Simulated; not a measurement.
# CH6Al2O: Born-Oppenheimer dynamics

Aim: follow CH6Al2O for 50 steps with a Nosé-Hoover thermostat (1500 K) and see how far bonds stretch and how energy moves between motion and potential.

Computed with an electronic-structure code, Gaussian basis. Level: BLYP/def2-SVP with D3(BJ) dispersion.

### Step 1. The geometry

An earlier PBE0-D4 in a triple-zeta def2 set relaxation fixed the geometry.

10 atoms, charge 0, spin multiplicity 1.

Atoms are counted from 1 here; the program's logs count them from 0.

Bond lengths: Al1–C2 1.980 Å, Al1–O3 1.852 Å, Al1–H5 1.582 Å, Al1–H6 1.582 Å, C2–O3 1.524 Å, C2–Al4 2.250 Å, C2–H7 1.092 Å, C2–H8 1.093 Å, O3–Al4 1.752 Å, Al4–H9 1.574 Å, Al4–H10 1.574 Å. Angles: C2–Al1–O3 46.7°, C2–Al1–H5 116.9°, C2–Al1–H6 116.9°, O3–Al1–H5 112.8°, O3–Al1–H6 112.8°, H5–Al1–H6 124.6°, Al1–C2–O3 62.2°, Al1–C2–Al4 113.2°, Al1–C2–H7 120.0°, Al1–C2–H8 119.8°, O3–C2–Al4 51.0°, O3–C2–H7 111.5°, O3–C2–H8 111.5°, Al4–C2–H7 86.9°, Al4–C2–H8 86.6°, H7–C2–H8 117.2°, Al1–O3–C2 71.0°, Al1–O3–Al4 157.5° and more.

Geometry (Å):

```
Al   -1.0138    1.5007    0.1975
C     0.6771    0.4805    0.0539
O    -0.6313   -0.2964   -0.0377
Al    0.3589   -1.7301   -0.2183
H    -1.5285    1.8313    1.6565
H    -1.5487    2.1907   -1.1219
H     1.2225    0.4588   -0.8922
H     1.2335    0.2224    0.9580
H     0.6527   -2.1809   -1.6979
H     0.6608   -2.5280    1.1050
```

### Step 2. The run

Contents of in.yaml:

```yaml
crystal:
  periodic: [false, false, false]
  atoms:
    - {symbol: Al, position_ang: [-1.013836, 1.500675, 0.197456]}
    - {symbol: C, position_ang: [0.677085, 0.480511, 0.053882]}
    - {symbol: O, position_ang: [-0.631296, -0.296425, -0.037718]}
    - {symbol: Al, position_ang: [0.358867, -1.730063, -0.218264]}
    - {symbol: H, position_ang: [-1.528515, 1.831252, 1.656540]}
    - {symbol: H, position_ang: [-1.548715, 2.190650, -1.121934]}
    - {symbol: H, position_ang: [1.222525, 0.458783, -0.892218]}
    - {symbol: H, position_ang: [1.233466, 0.222395, 0.958002]}
    - {symbol: H, position_ang: [0.652728, -2.180891, -1.697872]}
    - {symbol: H, position_ang: [0.660793, -2.527986, 1.105023]}
basis:
  gaussian: {orbitals: def2-SVP}
hamiltonian: {xc: {name: BLYP}, dispersion: d3bj}
md: {timestep: 0.5 fs, n_steps: 50, ensemble: nvt_nose_hoover, temperature: 1500, initial_velocities: maxwell_boltzmann, seed: 242}
```

On the command line:

```sh
$ dft run in.yaml --threads 2 --pin off --events-out ev --progress --plain --max-ram 4352MiB
```

Log:

```text
Functional definition: BLYP
  name "BLYP"
  cite "Becke, Phys. Rev. A 38, 3098 (1988) doi:10.1103/PhysRevA.38.3098"
  cite "Lee, Yang & Parr, Phys. Rev. B 37, 785 (1988) doi:10.1103/PhysRevB.37.785"
  parameter beta = 0.0042
  parameter a = 0.04918
  parameter b = 0.132
  parameter c = 0.2533
  parameter d = 0.349
  exchange = b88_x(beta = beta)
  correlation = lyp_c(a = a, b = b, c = c, d = d)
1035 factors; their error is unknown
mean field evaluation 1: about -16359.5818 eV, gradient 5.9e1 eV
mean field evaluation 2: about -16331.3151 eV, gradient 1.3e2 eV
mean field evaluation 4: about -16367.6566 eV, gradient 1.2e1 eV
mean field evaluation 8: about -16367.9749 eV, gradient 1.1e-1 eV
mean field evaluation 16: about -16367.9249 eV, gradient 1.6e-5 eV
mean field -16367.92485540 eV, -601.5101438578 hartree, gradient 1.6e-5 eV, S^2 0.000000; 0 other end points of the search recorded, 0 dependent functions left out
the calculation of the forces begins
reference -16367.92524956 eV, -601.5101583430 hartree; 23, 23 occupied and 71, 71 virtual orbitals, 1035 factors
md step     0: t =     0.00 fs  T =  1500.0 K  F+E_penalty+E_count = -16368.34911655 eV  E_kin = 1.551120 eV  conserved = -16366.79799657 eV  (26 SCF iters)
these checks for a lower state are left out or cut short: starts, cluster_reference, orbital_swaps, neighbouring_geometries, increment
1035 factors; their error is unknown
mean field -16367.86435232 eV, -601.5079204108 hartree, gradient 1.9e-5 eV, S^2 0.000000; 0 other end points of the search recorded, 0 dependent functions left out
the calculation of the forces begins
reference -16367.86474663 eV, -601.5079349013 hartree; 23, 23 occupied and 71, 71 virtual orbitals, 1035 factors
md step     1: t =     0.50 fs  T =  1442.8 K  F+E_penalty+E_count = -16368.28918767 eV  E_kin = 1.491954 eV  conserved = -16366.79723384 eV  (28 SCF iters, 3 dispersion substeps)
these checks for a lower state are left out or cut short: starts, cluster_reference, orbital_swaps, neighbouring_geometries, increment
1035 factors; their error is unknown
mean field -16367.75248415 eV, -601.5038093313 hartree, gradient 1.8e-5 eV, S^2 0.000000; 0 other end points of the search recorded, 0 dependent functions left out
the calculation of the forces begins
reference -16367.75287843 eV, -601.5038238209 hartree; 23, 23 occupied and 71, 71 virtual orbitals, 1035 factors
md step     2: t =     1.00 fs  T =  1336.9 K  F+E_penalty+E_count = -16368.17778127 eV  E_kin = 1.382487 eV  conserved = -16366.79529796 eV  (28 SCF iters, 3 dispersion substeps)
[... from here on, the SCF cycles and remarks between the steps are left out ...]
md step     3: t =     1.50 fs  T =  1211.2 K  F+E_penalty+E_count = -16368.04543470 eV  E_kin = 1.252514 eV  conserved = -16366.79293420 eV  (28 SCF iters, 3 dispersion substeps)
md step     4: t =     2.00 fs  T =  1099.4 K  F+E_penalty+E_count = -16367.92824362 eV  E_kin = 1.136906 eV  conserved = -16366.79137217 eV  (28 SCF iters, 3 dispersion substeps)
md step     5: t =     2.50 fs  T =  1023.7 K  F+E_penalty+E_count = -16367.84989047 eV  E_kin = 1.058540 eV  conserved = -16366.79141829 eV  (29 SCF iters, 3 dispersion substeps)
md step     6: t =     3.00 fs  T =   983.8 K  F+E_penalty+E_count = -16367.81001809 eV  E_kin = 1.017360 eV  conserved = -16366.79277451 eV  (29 SCF iters, 3 dispersion substeps)
md step     7: t =     3.50 fs  T =   961.3 K  F+E_penalty+E_count = -16367.78831253 eV  E_kin = 0.994107 eV  conserved = -16366.79438596 eV  (28 SCF iters, 3 dispersion substeps)
md step     8: t =     4.00 fs  T =   932.8 K  F+E_penalty+E_count = -16367.75970532 eV  E_kin = 0.964618 eV  conserved = -16366.79534657 eV  (29 SCF iters, 3 dispersion substeps)
md step     9: t =     4.50 fs  T =   882.9 K  F+E_penalty+E_count = -16367.70806421 eV  E_kin = 0.913023 eV  conserved = -16366.79539530 eV  (29 SCF iters, 3 dispersion substeps)
md step    10: t =     5.00 fs  T =   809.0 K  F+E_penalty+E_count = -16367.63085313 eV  E_kin = 0.836541 eV  conserved = -16366.79477234 eV  (29 SCF iters, 3 dispersion substeps)
md step    11: t =     5.50 fs  T =   718.4 K  F+E_penalty+E_count = -16367.53617628 eV  E_kin = 0.742888 eV  conserved = -16366.79386144 eV  (29 SCF iters, 3 dispersion substeps)
md step    12: t =     6.00 fs  T =   623.7 K  F+E_penalty+E_count = -16367.43720118 eV  E_kin = 0.644931 eV  conserved = -16366.79296130 eV  (30 SCF iters, 3 dispersion substeps)
md step    13: t =     6.50 fs  T =   537.7 K  F+E_penalty+E_count = -16367.34748936 eV  E_kin = 0.556066 eV  conserved = -16366.79223423 eV  (30 SCF iters, 3 dispersion substeps)
md step    14: t =     7.00 fs  T =   471.4 K  F+E_penalty+E_count = -16367.27823801 eV  E_kin = 0.487422 eV  conserved = -16366.79174718 eV  (30 SCF iters, 3 dispersion substeps)
md step    15: t =     7.50 fs  T =   431.8 K  F+E_penalty+E_count = -16367.23700216 eV  E_kin = 0.446534 eV  conserved = -16366.79152405 eV  (30 SCF iters, 3 dispersion substeps)
md step    16: t =     8.00 fs  T =   422.4 K  F+E_penalty+E_count = -16367.22716973 eV  E_kin = 0.436780 eV  conserved = -16366.79157886 eV  (30 SCF iters, 3 dispersion substeps)
md step    17: t =     8.50 fs  T =   442.0 K  F+E_penalty+E_count = -16367.24767946 eV  E_kin = 0.457091 eV  conserved = -16366.79192786 eV  (26 SCF iters, 3 dispersion substeps)
md step    18: t =     9.00 fs  T =   485.2 K  F+E_penalty+E_count = -16367.29280638 eV  E_kin = 0.501747 eV  conserved = -16366.79257808 eV  (30 SCF iters, 3 dispersion substeps)
md step    19: t =     9.50 fs  T =   542.0 K  F+E_penalty+E_count = -16367.35218439 eV  E_kin = 0.560424 eV  conserved = -16366.79349504 eV  (30 SCF iters, 3 dispersion substeps)
md step    20: t =    10.00 fs  T =   598.6 K  F+E_penalty+E_count = -16367.41154991 eV  E_kin = 0.618991 eV  conserved = -16366.79455270 eV  (29 SCF iters, 3 dispersion substeps)
md step    21: t =    10.50 fs  T =   639.9 K  F+E_penalty+E_count = -16367.45492515 eV  E_kin = 0.661733 eV  conserved = -16366.79548663 eV  (29 SCF iters, 3 dispersion substeps)
md step    22: t =    11.00 fs  T =   653.3 K  F+E_penalty+E_count = -16367.46884921 eV  E_kin = 0.675575 eV  conserved = -16366.79590182 eV  (29 SCF iters, 3 dispersion substeps)
md step    23: t =    11.50 fs  T =   634.3 K  F+E_penalty+E_count = -16367.44834510 eV  E_kin = 0.655906 eV  conserved = -16366.79541794 eV  (29 SCF iters, 3 dispersion substeps)
md step    24: t =    12.00 fs  T =   591.5 K  F+E_penalty+E_count = -16367.40226295 eV  E_kin = 0.611614 eV  conserved = -16366.79398005 eV  (29 SCF iters, 3 dispersion substeps)
md step    25: t =    12.50 fs  T =   546.4 K  F+E_penalty+E_count = -16367.35345635 eV  E_kin = 0.564988 eV  conserved = -16366.79214467 eV  (29 SCF iters, 3 dispersion substeps)
md step    26: t =    13.00 fs  T =   525.2 K  F+E_penalty+E_count = -16367.33004532 eV  E_kin = 0.543131 eV  conserved = -16366.79093362 eV  (30 SCF iters, 3 dispersion substeps)
md step    27: t =    13.50 fs  T =   545.0 K  F+E_penalty+E_count = -16367.35033902 eV  E_kin = 0.563597 eV  conserved = -16366.79112171 eV  (29 SCF iters, 3 dispersion substeps)
md step    28: t =    14.00 fs  T =   603.3 K  F+E_penalty+E_count = -16367.41164503 eV  E_kin = 0.623867 eV  conserved = -16366.79256435 eV  (30 SCF iters, 3 dispersion substeps)
md step    29: t =    14.50 fs  T =   680.0 K  F+E_penalty+E_count = -16367.49226569 eV  E_kin = 0.703187 eV  conserved = -16366.79433812 eV  (30 SCF iters, 3 dispersion substeps)
md step    30: t =    15.00 fs  T =   749.5 K  F+E_penalty+E_count = -16367.56479456 eV  E_kin = 0.775079 eV  conserved = -16366.79552424 eV  (30 SCF iters, 3 dispersion substeps)
md step    31: t =    15.50 fs  T =   793.5 K  F+E_penalty+E_count = -16367.60985139 eV  E_kin = 0.820499 eV  conserved = -16366.79577331 eV  (30 SCF iters, 3 dispersion substeps)
md step    32: t =    16.00 fs  T =   806.3 K  F+E_penalty+E_count = -16367.62192781 eV  E_kin = 0.833732 eV  conserved = -16366.79527180 eV  (29 SCF iters, 3 dispersion substeps)
md step    33: t =    16.50 fs  T =   793.5 K  F+E_penalty+E_count = -16367.60724767 eV  E_kin = 0.820586 eV  conserved = -16366.79441193 eV  (29 SCF iters, 3 dispersion substeps)
md step    34: t =    17.00 fs  T =   766.9 K  F+E_penalty+E_count = -16367.57815519 eV  E_kin = 0.793055 eV  conserved = -16366.79352862 eV  (29 SCF iters, 3 dispersion substeps)
md step    35: t =    17.50 fs  T =   739.1 K  F+E_penalty+E_count = -16367.54796547 eV  E_kin = 0.764253 eV  conserved = -16366.79281464 eV  (26 SCF iters, 3 dispersion substeps)
md step    36: t =    18.00 fs  T =   720.7 K  F+E_penalty+E_count = -16367.52779138 eV  E_kin = 0.745225 eV  conserved = -16366.79234080 eV  (29 SCF iters, 3 dispersion substeps)
md step    37: t =    18.50 fs  T =   719.0 K  F+E_penalty+E_count = -16367.52519445 eV  E_kin = 0.743541 eV  conserved = -16366.79211125 eV  (29 SCF iters, 3 dispersion substeps)
md step    38: t =    19.00 fs  T =   737.8 K  F+E_penalty+E_count = -16367.54392031 eV  E_kin = 0.762981 eV  conserved = -16366.79210861 eV  (29 SCF iters, 3 dispersion substeps)
md step    39: t =    19.50 fs  T =   777.2 K  F+E_penalty+E_count = -16367.58404629 eV  E_kin = 0.803653 eV  conserved = -16366.79232242 eV  (29 SCF iters, 3 dispersion substeps)
md step    40: t =    20.00 fs  T =   833.7 K  F+E_penalty+E_count = -16367.64212980 eV  E_kin = 0.862138 eV  conserved = -16366.79275052 eV  (29 SCF iters, 3 dispersion substeps)
md step    41: t =    20.50 fs  T =   900.9 K  F+E_penalty+E_count = -16367.71129230 eV  E_kin = 0.931580 eV  conserved = -16366.79338485 eV  (30 SCF iters, 3 dispersion substeps)
md step    42: t =    21.00 fs  T =   969.0 K  F+E_penalty+E_count = -16367.78148150 eV  E_kin = 1.001988 eV  conserved = -16366.79417203 eV  (30 SCF iters, 3 dispersion substeps)
md step    43: t =    21.50 fs  T =  1026.3 K  F+E_penalty+E_count = -16367.84046710 eV  E_kin = 1.061267 eV  conserved = -16366.79497082 eV  (30 SCF iters, 3 dispersion substeps)
md step    44: t =    22.00 fs  T =  1061.4 K  F+E_penalty+E_count = -16367.87618984 eV  E_kin = 1.097596 eV  conserved = -16366.79552567 eV  (30 SCF iters, 3 dispersion substeps)
md step    45: t =    22.50 fs  T =  1066.9 K  F+E_penalty+E_count = -16367.88068018 eV  E_kin = 1.103282 eV  conserved = -16366.79553105 eV  (30 SCF iters, 3 dispersion substeps)
md step    46: t =    23.00 fs  T =  1043.5 K  F+E_penalty+E_count = -16367.85448909 eV  E_kin = 1.079013 eV  conserved = -16366.79481621 eV  (29 SCF iters, 3 dispersion substeps)
md step    47: t =    23.50 fs  T =  1001.7 K  F+E_penalty+E_count = -16367.80887839 eV  E_kin = 1.035827 eV  conserved = -16366.79357960 eV  (28 SCF iters, 3 dispersion substeps)
md step    48: t =    24.00 fs  T =   959.1 K  F+E_penalty+E_count = -16367.76252386 eV  E_kin = 0.991773 eV  conserved = -16366.79243629 eV  (29 SCF iters, 3 dispersion substeps)
md step    49: t =    24.50 fs  T =   931.4 K  F+E_penalty+E_count = -16367.73236632 eV  E_kin = 0.963110 eV  conserved = -16366.79207543 eV  (29 SCF iters, 3 dispersion substeps)
these checks for a lower state are left out or cut short: starts, cluster_reference, orbital_swaps, neighbouring_geometries, increment
1035 factors; their error is unknown
mean field -16367.30456320 eV, -601.4873485400 hartree, gradient 2.1e-5 eV, S^2 0.000000; 0 other end points of the search recorded, 0 dependent functions left out
the calculation of the forces begins
reference -16367.30495969 eV, -601.4873631107 hartree; 23, 23 occupied and 71, 71 virtual orbitals, 1035 factors
1035 factors; their error is unknown
mean field evaluation 416: about -16367.3045 eV, gradient 1.1e-1 eV
mean field -16367.30456320 eV, -601.4873485400 hartree, gradient 2.1e-5 eV, S^2 0.000000; 1 other end points of the search recorded, 0 dependent functions left out
the calculation of the forces begins
reference -16367.30495969 eV, -601.4873631107 hartree; 23, 23 occupied and 71, 71 virtual orbitals, 1035 factors
md step    50: t =    25.00 fs  T =   923.4 K  F+E_penalty+E_count = -16367.72368678 eV  E_kin = 0.954920 eV  conserved = -16366.79271908 eV  (27 SCF iters, 3 dispersion substeps)
Total energy: -16367.72408327 eV, -601.5027656185 hartree
Atom 0 at    -1.029938     1.554113     0.214511 Å, force     0.167197     0.041461    -0.823801 eV/Å
Atom 1 at     0.706038     0.611309     0.039816 Å, force    -2.288337    -0.277137     0.049889 eV/Å
Atom 2 at    -0.706720    -0.309184    -0.054870 Å, force     1.484456    -0.892791    -0.243999 eV/Å
Atom 3 at     0.384740    -1.825266    -0.218122 Å, force    -0.617743     1.223066     0.123541 eV/Å
Atom 4 at    -1.573488     1.375443     1.675545 Å, force    -0.341657     0.619865     0.263297 eV/Å
Atom 5 at    -1.228822     2.526809    -1.132644 Å, force    -0.274880    -0.452995     0.826540 eV/Å
Atom 6 at     1.091262     0.381307    -0.903618 Å, force     1.244581     0.251819    -2.253914 eV/Å
Atom 7 at     1.315678     0.239944     0.813262 Å, force     1.019108    -0.647984     1.855350 eV/Å
Atom 8 at     0.932944    -2.311433    -1.665392 Å, force    -0.317261     0.190310     0.385961 eV/Å
Atom 9 at     0.745320    -2.455970     1.199922 Å, force    -0.075465    -0.055614    -0.182865 eV/Å
Dipole moment:     0.223714    -0.335325    -0.073568 e Å
```

Run time: 66 s. Hardware: 2 threads of AMD EPYC 7B13, shared host.

### Step 3. Frames and traces

Every 4 steps, with energies from the start:

| time (fs) | T (K) | potential (meV) | conserved (meV) | Al1–H5 (Å) |
| --- | --- | --- | --- | --- |
| 0.0 | 1500 | 0.0 | 0.00 | 1.582 |
| 2.0 | 1099 | 420.9 | 6.62 | 1.507 |
| 4.0 | 933 | 589.4 | 2.65 | 1.484 |
| 6.0 | 624 | 911.9 | 5.04 | 1.529 |
| 8.0 | 422 | 1121.9 | 6.42 | 1.612 |
| 10.0 | 599 | 937.6 | 3.44 | 1.689 |
| 12.0 | 591 | 946.9 | 4.02 | 1.730 |
| 14.0 | 603 | 937.5 | 5.43 | 1.725 |
| 16.0 | 806 | 727.2 | 2.73 | 1.676 |
| 18.0 | 721 | 821.3 | 5.66 | 1.600 |
| 20.0 | 834 | 707.0 | 5.25 | 1.531 |
| 22.0 | 1061 | 472.9 | 2.47 | 1.505 |
| 24.0 | 959 | 586.6 | 5.56 | 1.537 |

Positions (Å) and forces (eV/Å) at 25.0 fs:

```xyz
10

Al   -1.030    1.554    0.215    0.167    0.041   -0.824
C     0.706    0.611    0.040   -2.288   -0.277    0.050
O    -0.707   -0.309   -0.055    1.484   -0.893   -0.244
Al    0.385   -1.825   -0.218   -0.618    1.223    0.124
H    -1.573    1.375    1.676   -0.342    0.620    0.263
H    -1.229    2.527   -1.133   -0.275   -0.453    0.827
H     1.091    0.381   -0.904    1.245    0.252   -2.254
H     1.316    0.240    0.813    1.019   -0.648    1.855
H     0.933   -2.311   -1.665   -0.317    0.190    0.386
H     0.745   -2.456    1.200   -0.075   -0.056   -0.183
```

### Step 4. What came out

| quantity | value |
| --- | --- |
| length | 50 steps of 0.5 fs |
| temperature, first and last frame | 1500, 923 K |
| temperature, second half | mean 816 K, from 525 to 1067 K |
| swing of the potential | 1122 meV |
| largest change of the conserved energy | 7.06 meV |
| range of Al1–H5 | 1.483 to 1.733 Å |

What this shows: The temperature starts at 1500 K and ranges from 422 to 1500 K; in so small a system it swings widely. The conserved energy moves by 7.06 meV, 0.6 % of the potential's swing, so the step is short enough for this stretch. Al1–H5 swings most, by 0.25 Å; no bond breaks. A run of 25 fs gives no averages.
